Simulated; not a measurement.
# ZnIr (P1): convergence with wavefunction cutoff

Aim: find how far wavefunction cutoff must go before the results for ZnIr settle, at PBEsol. This setting moves, with any that are tied to it; all else stays.

Program: an electronic-structure code. These are calculated values, not measurements. Logs are shortened: lines on timing, memory, paths and dates and some standing lists are left out, and cuts for length are marked.

### 1 The cell of the first run

The typed cell holds 2 atoms: a = 2.777 Å, b = 2.777 Å, c = 4.164 Å, α = 90.00°, β = 90.00°, γ = 120.00°.

The cell comes from a database or a generator and needn't be the stable form of this composition.

The cell isn't the ideal one: atoms moved at random, drawn with an rms of 0.05 Å.

### 2 With wavefunction cutoff 400 eV

File input.yaml:

```yaml
crystal:
  lattice:
    - [2.7771790596, 0.0, 0.0]
    - [-1.3885895298, 2.4051076165, 0.0]
    - [0.0, 0.0, 4.16386207]
  atoms:
    - { symbol: Ir, position: [-0.014159, -0.014234, -0.00588] }
    - { symbol: Zn, position: [0.662011, 0.328448, 0.512892] }
hamiltonian:
  xc: pbesol
  pseudopotentials: { kind: paw, level: accurate }
kpoints:
  mp_grid: { grid: [8, 8, 5] }
scf:
  occupations: { method: gaussian, width: 0.1 }
output:
  forces: true
  stress: true
  eigenvalues: true
basis:
  ecutwfc: "400 eV"
```

Potentials or basis: built-in PAW earlier set.

Command:

```
dft run input.yaml --threads 2 --pin off --max-ram 5632MiB --backend cpu --events-out ev --progress --plain --runs-dir out
```

Run time: 7.2 s. Hardware: 2 threads of Arm Neoverse V2, shared host; peak memory 0.38 GiB.

Results:

```yaml
Free_energy: -28830.3277 eV
Pressure: -0.7 GPa
Largest_force: 0.709 eV/Å
Band_gap_on_the_k_mesh: none (metal or under the smearing width)
```

### 3 With wavefunction cutoff 500 eV

input.yaml, as its differences from that of step 2:

```diff
@@ -20,2 +20,2 @@
 basis:
-  ecutwfc: "400 eV"
+  ecutwfc: "500 eV"
```

Potentials or basis: built-in PAW earlier set.

Command:

```
dft run input.yaml --threads 2 --pin off --max-ram 5632MiB --backend cpu --events-out ev --progress --plain --runs-dir out
```

It took 11 s on 2 threads of Arm Neoverse V2, shared host; peak memory 0.37 GiB.

What came out:

* Free energy: -28833.2274 eV
* Pressure: -2.9 GPa
* Largest force: 0.881 eV/Å
* Band gap on the k mesh: none (metal or under the smearing width)

### 4 With wavefunction cutoff 600 eV

input.yaml, as its differences from that of step 3:

```diff
@@ -20,2 +20,2 @@
 basis:
-  ecutwfc: "500 eV"
+  ecutwfc: "600 eV"
```

Command:

```
dft run input.yaml --threads 2 --pin off --max-ram 5632MiB --backend cpu --events-out ev --progress --plain --runs-dir out
```

Run time: 13 s. Hardware: 2 threads of Arm Neoverse V2, shared host; peak memory 0.41 GiB.

What came out:

| Property | Result |
| --- | --- |
| Free energy | -28833.3317 eV |
| Pressure | -2.9 GPa |
| Largest force | 0.880 eV/Å |
| Band gap on the k mesh | none (metal or under the smearing width) |

### 5 With wavefunction cutoff 700 eV

input.yaml, as its differences from that of step 4:

```diff
@@ -20,2 +20,2 @@
 basis:
-  ecutwfc: "600 eV"
+  ecutwfc: "700 eV"
```

Command:

```
dft run input.yaml --threads 2 --pin off --max-ram 5632MiB --backend cpu --events-out ev --progress --plain --runs-dir out
```

Run time: 16 s. Hardware: 2 threads of Arm Neoverse V2, shared host; peak memory 0.44 GiB.

What came out:

```yaml
Free_energy: -28833.3333 eV
Pressure: -2.9 GPa
Largest_force: 0.880 eV/Å
Band_gap_on_the_k_mesh: none (metal or under the smearing width)
```

### 6 With wavefunction cutoff 850 eV

input.yaml, as its differences from that of step 5:

```diff
@@ -20,2 +20,2 @@
 basis:
-  ecutwfc: "700 eV"
+  ecutwfc: "850 eV"
```

Potentials or basis: built-in PAW earlier set.

Command:

```
dft run input.yaml --threads 2 --pin off --max-ram 5632MiB --backend cpu --events-out ev --progress --plain --runs-dir out
```

Run time: 17 s. Hardware: 2 threads of Arm Neoverse V2, shared host; peak memory 0.51 GiB.

The run converged. Its results:

| Property | Result |
| --- | --- |
| Free energy | -28833.3338 eV |
| Pressure | -2.9 GPa |
| Largest force | 0.880 eV/Å |
| Band gap on the k mesh | none (metal or under the smearing width) |

### 7 With wavefunction cutoff 1000 eV

input.yaml, as its differences from that of step 6:

```diff
@@ -20,2 +20,2 @@
 basis:
-  ecutwfc: "850 eV"
+  ecutwfc: "1000 eV"
```

Command:

```
dft run input.yaml --threads 2 --pin off --max-ram 5632MiB --backend cpu --events-out ev --progress --plain --runs-dir out
```

It took 23 s on 2 threads of Arm Neoverse V2, shared host; peak memory 0.58 GiB.

It converged, with:

```
Free energy            : -28833.3343 eV
Pressure               : -2.9 GPa
Largest force          : 0.880 eV/Å
Band gap on the k mesh : none (metal or under the smearing width)
```

### 8 With wavefunction cutoff 1200 eV

input.yaml, as its differences from that of step 7:

```diff
@@ -20,2 +20,2 @@
 basis:
-  ecutwfc: "1000 eV"
+  ecutwfc: "1200 eV"
```

Command:

```
dft run input.yaml --threads 2 --pin off --max-ram 5632MiB --backend cpu --events-out ev --progress --plain --runs-dir out
```

It took 29 s on 2 threads of Arm Neoverse V2, shared host; peak memory 0.68 GiB.

The run converged. Its results:

```
Free energy            : -28833.3345 eV
Pressure               : -2.9 GPa
Largest force          : 0.880 eV/Å
Band gap on the k mesh : none (metal or under the smearing width)
```

### 9 With wavefunction cutoff 1400 eV

input.yaml, as its differences from that of step 8:

```diff
@@ -20,2 +20,2 @@
 basis:
-  ecutwfc: "1200 eV"
+  ecutwfc: "1400 eV"
```

Potentials or basis: built-in PAW earlier set.

Command:

```
dft run input.yaml --threads 2 --pin off --max-ram 5632MiB --backend cpu --events-out ev --progress --plain --runs-dir out
```

Run time: 30 s. Hardware: 2 threads of Arm Neoverse V2, shared host; peak memory 0.8 GiB.

It converged, with:

```yaml
Free_energy: -28833.3348 eV
Pressure: -2.9 GPa
Largest_force: 0.880 eV/Å
Band_gap_on_the_k_mesh: none (metal or under the smearing width)
```

### 10 With wavefunction cutoff 1700 eV

input.yaml, as its differences from that of step 9:

```diff
@@ -20,2 +20,2 @@
 basis:
-  ecutwfc: "1400 eV"
+  ecutwfc: "1700 eV"
```

Potentials or basis: built-in PAW earlier set.

Command:

```
dft run input.yaml --threads 2 --pin off --max-ram 5632MiB --backend cpu --events-out ev --progress --plain --runs-dir out
```

Output:

```text
Warning: RAYON_NUM_THREADS=2 ignored (pool sized by the plan → 2); use --threads N
Engine: dft, aarch64-unknown-linux-gnu
Pseudopotentials: kind: paw, level: accurate
Pseudopotential: Ir, paw, valence charge 31, recommended cutoff 740 eV (high), Ir.paw
Pseudopotential: Zn, paw, valence charge 20, recommended cutoff 800 eV (high), Zn.paw
Functional definition: PBEsol
  exchange = pbesol_x
  correlation = pbesol_c
Crystal: 2 atoms, lattice volume = 27.812 Å³
Basis set: ecut = 1700 eV, 4479 PW (Γ), exchange–correlation on 80×80×120 points (8 copies of the dense FFT grid, shifted against one another)
Bands: 31, of which v1, the nominal top of the filled ones, is band 26 counted from 1 (25 counted from 0)
Symmetry: 1 space group operations
Space group: P1 (ITA 1), of the structure as read, at distance tolerance 3.0e-5 Å
k-points: 162 of 320 (time reversal used)
Non-local potential: Ir, projectors of the file, l = 0: 3, l = 1: 2, l = 2: 2, l = 3: 3
Non-local potential: Zn, projectors of the file, l = 0: 3, l = 1: 3, l = 2: 3, l = 3: 1
PAW form: soft (Blöchl's): semilocal exchange-correlation on the pseudo side does not see the compensation charge
PAW frozen core: Ir, regenerated for the run's functional, and the local potential with it (the file was generated under x = pbe(κ = 0.804, μ = 0.2195149727645171), c = pbe(β = 0.06672455060314922))
PAW frozen core: Zn, regenerated for the run's functional, and the local potential with it (the file was generated under x = pbe(κ = 0.804, μ = 0.2195149727645171), c = pbe(β = 0.06672455060314922))
PAW one-centre angular grid: Ir, 590 points (default); XC on 64 Gauss nodes
PAW one-centre angular grid: Zn, 590 points (default); XC on 64 Gauss nodes
[... 15 lines left out ...]
SCF converged after 10 iterations
Free energy (F): -28833.334910 eV
Harris-Foulkes:  -28833.334910 eV  (|F-HF|=2.26e-9)
Internal energy: -28833.329429 eV  (E = F + TS)
E sigma→0 (E₀):  -28833.332170 eV
Entropy (-TS):   -0.005480 eV (-2.740 meV/atom)
Fermi energy:    22.450240 eV
--- Per-component energies (eV) ---
  E_band       = -956.872112
  E_kinetic    = 1414.423534
  E_local      = -17709.216293  (includes V_loc(G=0)·N_el)
  E_nonlocal   = 2594.663457
  E_hartree    = 6198.230923
  E_xc         = -474.476906
  E_vxc        = -570.670511  (∫ρ·V_xc dr)
  E_paw        = -9404.303232  (= ΣΔE_a)
  E_vpaw       = 917.461260  (= ΣTr[D̂ρ^β])
  E_aug_tail   = 0.000001  (compensation charges beyond the density's cutoff)
  E_ewald      = -11454.412799
  E_core_change = 1.761886  (= ΣΔE_core)
  E_smearing   = -0.005480  (= −TS)
  E_closure    = 0.000000  (closes the sum)
  Σ components = -28833.334910   (vs F -28833.334910, Δ=0.00e0)
--- Forces (eV/Å), atoms counted from 1 ---
  atom   1  Ir     0.03529458     0.06387418     0.87692457
  atom   2  Zn    -0.03529428    -0.06387369    -0.87692469
  max |Σ_I F_I| component: 4.93e-7 eV/Å
--- Stress (GPa, compression-positive) ---
       -5.273724      -0.171862       0.122086
       -0.171862      -4.699090       0.222130
        0.122086       0.222130       1.159268
  P = ⅓ Tr σ = -2.9378 GPa (-29.378 kbar)
--- Band table (eV; the first three rows and the last of 162) ---
  k-point 0: bands = ["-103.0766", "-69.5223", "-57.4111", "-57.4107", "-57.3490", "-33.9720", "-33.9646", "-33.7925", "-33.7922", "-33.7480", "-33.7456", "-33.7445", "-26.1990", "-26.1930", "-26.0998", "11.9057", "14.6199", "15.4300", "15.4304", "15.7503", "15.7699", "17.5007", "19.7361", "19.7454", "21.7633", "22.3625", "22.3722", "27.9617", "36.8191", "38.9798", "39.1299"]
  k-point 1: bands = ["-103.0766", "-69.5223", "-57.4111", "-57.4107", "-57.3489", "-33.9720", "-33.9646", "-33.7925", "-33.7922", "-33.7480", "-33.7456", "-33.7445", "-26.1990", "-26.1930", "-26.1014", "12.3318", "14.6577", "15.4116", "15.4120", "15.7469", "15.7587", "17.1349", "19.7948", "19.7986", "20.5150", "22.3377", "22.3425", "29.9807", "36.8156", "38.9879", "39.0279"]
  k-point 2: bands = ["-103.0766", "-69.5224", "-57.4111", "-57.4107", "-57.3488", "-33.9720", "-33.9646", "-33.7925", "-33.7922", "-33.7480", "-33.7456", "-33.7445", "-26.1990", "-26.1930", "-26.1040", "13.4773", "14.5671", "15.3876", "15.3908", "15.7322", "15.7336", "16.0494", "19.3286", "19.8928", "19.8963", "22.2750", "22.3044", "33.2639", "36.8223", "38.5744", "38.6558"]
  k-point 161: bands = ["-103.0753", "-69.4899", "-57.4279", "-57.4154", "-57.3471", "-33.9708", "-33.9679", "-33.7923", "-33.7905", "-33.7510", "-33.7472", "-33.7426", "-26.6753", "-26.3137", "-26.0360", "14.6029", "14.8012", "15.2828", "15.6736", "16.0730", "16.7474", "17.6193", "20.3406", "21.2103", "22.0343", "23.0664", "23.8634", "27.2317", "28.6868", "34.5605", "35.5469"]
```

It took 40 s on 2 threads of Arm Neoverse V2, shared host; peak memory 0.98 GiB.

Results:

```
Free energy            : -28833.3349 eV
Pressure               : -2.9 GPa
Largest force          : 0.880 eV/Å
Band gap on the k mesh : none (metal or under the smearing width)
```

### 11 The series at a glance

| wavefunction cutoff | energy less the tightest run, at zero smearing (meV/atom) | pressure (GPa) | largest force (eV/Å) | SCF cycles | CPU time (s) | peak memory (GiB) |
| --- | --- | --- | --- | --- | --- | --- |
| 400 eV | 1503.60 | -0.66 | 0.709 | 9 | 14 | 0.38 |
| 500 eV | 53.77 | -2.91 | 0.881 | 10 | 21 | 0.37 |
| 600 eV | 1.61 | -2.93 | 0.880 | 10 | 27 | 0.41 |
| 700 eV | 0.79 | -2.94 | 0.880 | 10 | 31 | 0.44 |
| 850 eV | 0.54 | -2.94 | 0.880 | 10 | 35 | 0.51 |
| 1000 eV | 0.28 | -2.94 | 0.880 | 10 | 46 | 0.58 |
| 1200 eV | 0.19 | -2.94 | 0.880 | 10 | 57 | 0.68 |
| 1400 eV | 0.07 | -2.94 | 0.880 | 10 | 59 | 0.8 |
| 1700 eV | 0.00 | -2.94 | 0.880 | 10 | 80 | 0.98 |

Against the tightest run, the energy stays within 1 meV/atom from 700 eV on; the pressure stays within 0.1 GPa from 500 eV on; the largest force stays within 0.005 eV/Å from 500 eV on. The tightest run that finished is the yardstick and may itself not be fully converged.

Caveats: the PAW data sets come from PBE, with cores solved anew for the run's functional, which leaves a small shift of forces and pressure.
